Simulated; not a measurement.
# Ionising titanium step by step, Ti⁴⁺ to Ti¹⁶⁺

Aim: the successive ionisation energies of titanium, each ion in the ground configuration that NIST lists, set against the tabulated values. Each value is a difference of total energies (Δ-SCF).

Program: a radial shooting solver on a logarithmic mesh, Libxc functionals. Level of theory: non-relativistic Kohn-Sham, r2SCAN, spin-polarised, spherical densities, point nucleus; open shells are filled with parallel spins first. These are calculated values, not measurements, unless marked.

## (1) Starting point

| Quantity | Value |
| --- | --- |
| element | titanium (Z = 22) |
| charges | 4 to 16 |
| first configuration | [Ar] |
| last configuration | [He] 2s2 2p2 |

The outer shells:

Ti⁴⁺
```
[Ne] core
3s [↑↓]
3p [↑↓][↑↓][↑↓]
```

Ti¹⁶⁺
```
[He] core
2s [↑↓]
2p [↑ ][↑ ][  ]
```

## (2) Ti⁴⁺, [Ar]

Settings of this run:

```text
Z 22
configuration [Ar]
relativity non-relativistic
functional r2scan,r2scan
spin polarised
nucleus point
```

## (3) Ti⁵⁺, [Ne] 3s2 3p5

Settings of this run:

```text
Z 22
configuration [Ne] 3s2 3p5
relativity non-relativistic
functional r2scan,r2scan
spin polarised
nucleus point
```

## (4) Ti⁶⁺, [Ne] 3s2 3p4

Settings of this run:

```text
Z 22
configuration [Ne] 3s2 3p4
relativity non-relativistic
functional r2scan,r2scan
spin polarised
nucleus point
```

## (5) Ti⁷⁺, [Ne] 3s2 3p3

Settings of this run:

```text
Z 22
configuration [Ne] 3s2 3p3
relativity non-relativistic
functional r2scan,r2scan
spin polarised
nucleus point
```

## (6) Ti⁸⁺, [Ne] 3s2 3p2

Settings of this run:

```text
Z 22
configuration [Ne] 3s2 3p2
relativity non-relativistic
functional r2scan,r2scan
spin polarised
nucleus point
```

## (7) Ti⁹⁺, [Ne] 3s2 3p1

Settings of this run:

```text
Z 22
configuration [Ne] 3s2 3p1
relativity non-relativistic
functional r2scan,r2scan
spin polarised
nucleus point
```

## (8) Ti¹⁰⁺, [Ne] 3s2

Settings of this run:

```text
Z 22
configuration [Ne] 3s2
relativity non-relativistic
functional r2scan,r2scan
spin polarised
nucleus point
```

## (9) Ti¹¹⁺, [Ne] 3s1

Settings of this run:

```text
Z 22
configuration [Ne] 3s1
relativity non-relativistic
functional r2scan,r2scan
spin polarised
nucleus point
```

## (10) Ti¹²⁺, [Ne]

Settings of this run:

```text
Z 22
configuration [Ne] 3s0 3p0
relativity non-relativistic
functional r2scan,r2scan
spin polarised
nucleus point
```

## (11) Ti¹³⁺, [He] 2s2 2p5

Settings of this run:

```text
Z 22
configuration [He] 2s2 2p5
relativity non-relativistic
functional r2scan,r2scan
spin polarised
nucleus point
```

## (12) Ti¹⁴⁺, [He] 2s2 2p4

Settings of this run:

```text
Z 22
configuration [He] 2s2 2p4 3s0 3p0
relativity non-relativistic
functional r2scan,r2scan
spin polarised
nucleus point
```

## (13) Ti¹⁵⁺, [He] 2s2 2p3

Settings of this run:

```text
Z 22
configuration [He] 2s2 2p3
relativity non-relativistic
functional r2scan,r2scan
spin polarised
nucleus point
```

## (14) Ti¹⁶⁺, [He] 2s2 2p2

Settings of this run:

```text
Z 22
configuration [He] 2s2 2p2
relativity non-relativistic
functional r2scan,r2scan
spin polarised
nucleus point
```

Q: Predict the outcome of this session. Wanted: for each run, species; configuration; Δ-SCF; −ε(HOMO); NIST; error.

The runs gave:

```
species  configuration  Δ-SCF (eV)  −ε(HOMO) (eV)           NIST (eV)  error (%)
   Ti⁴⁺           [Ar]      99.961         90.254        99.30 (exp.)       +0.7
   Ti⁵⁺   [Ne] 3s2 3p5      119.70         109.76  119.53 (semi-emp.)       +0.1
   Ti⁶⁺   [Ne] 3s2 3p4      139.66         129.70   140.7 (semi-emp.)       -0.7
   Ti⁷⁺   [Ne] 3s2 3p3      169.90         158.65   170.5 (semi-emp.)       -0.4
   Ti⁸⁺   [Ne] 3s2 3p2      192.60         181.20   192.1 (semi-emp.)       +0.3
   Ti⁹⁺   [Ne] 3s2 3p1      215.38         204.03        215.9 (exp.)       -0.3
  Ti¹⁰⁺       [Ne] 3s2      262.21         252.76   265.1 (semi-emp.)       -1.1
  Ti¹¹⁺       [Ne] 3s1      289.68         280.11  291.50 (semi-emp.)       -0.6
  Ti¹²⁺           [Ne]      791.49         755.18       787.67 (exp.)       +0.5
  Ti¹³⁺   [He] 2s2 2p5      864.54         827.96     864 (semi-emp.)       +0.1
  Ti¹⁴⁺   [He] 2s2 2p4      936.82         901.00     945 (semi-emp.)       -0.8
  Ti¹⁵⁺   [He] 2s2 2p3      1049.5         1008.9    1043 (semi-emp.)       +0.7
```

**Reading.** Reference values: NIST Atomic Spectra Database (exp. measured, semi-emp. semi-empirical, theory a theoretical value adopted there). Per unit of the charge left behind, the cost jumps most at Ti¹²⁺ ([Ne]): from 289.68 to 791.49 eV. There the highest level belongs to another shell. The Δ-SCF values miss the measured or semi-empirical entries by -0.1 % in the signed mean; the largest miss is -1.1 % (Ti¹⁰⁺). Minus the highest eigenvalue gives 90 to 97 % of the Δ-SCF value along the ladder. Open shells are spherical and high-spin; term and fine-structure splittings are not resolved.

**Sources of the measured values.**

NIST Atomic Spectra Database reports: ionisation energy of Ti⁴⁺ 99.299 ± 0.012 eV; ionisation energy of Ti⁹⁺ 215.92 ± 0.12 eV; ionisation energy of Ti¹²⁺ 787.67 eV.

Time and hardware: 13 timed runs behind this needed 0.06 to 3.8 s of wall time each (median 0.09 s), on one thread (processor not recorded).
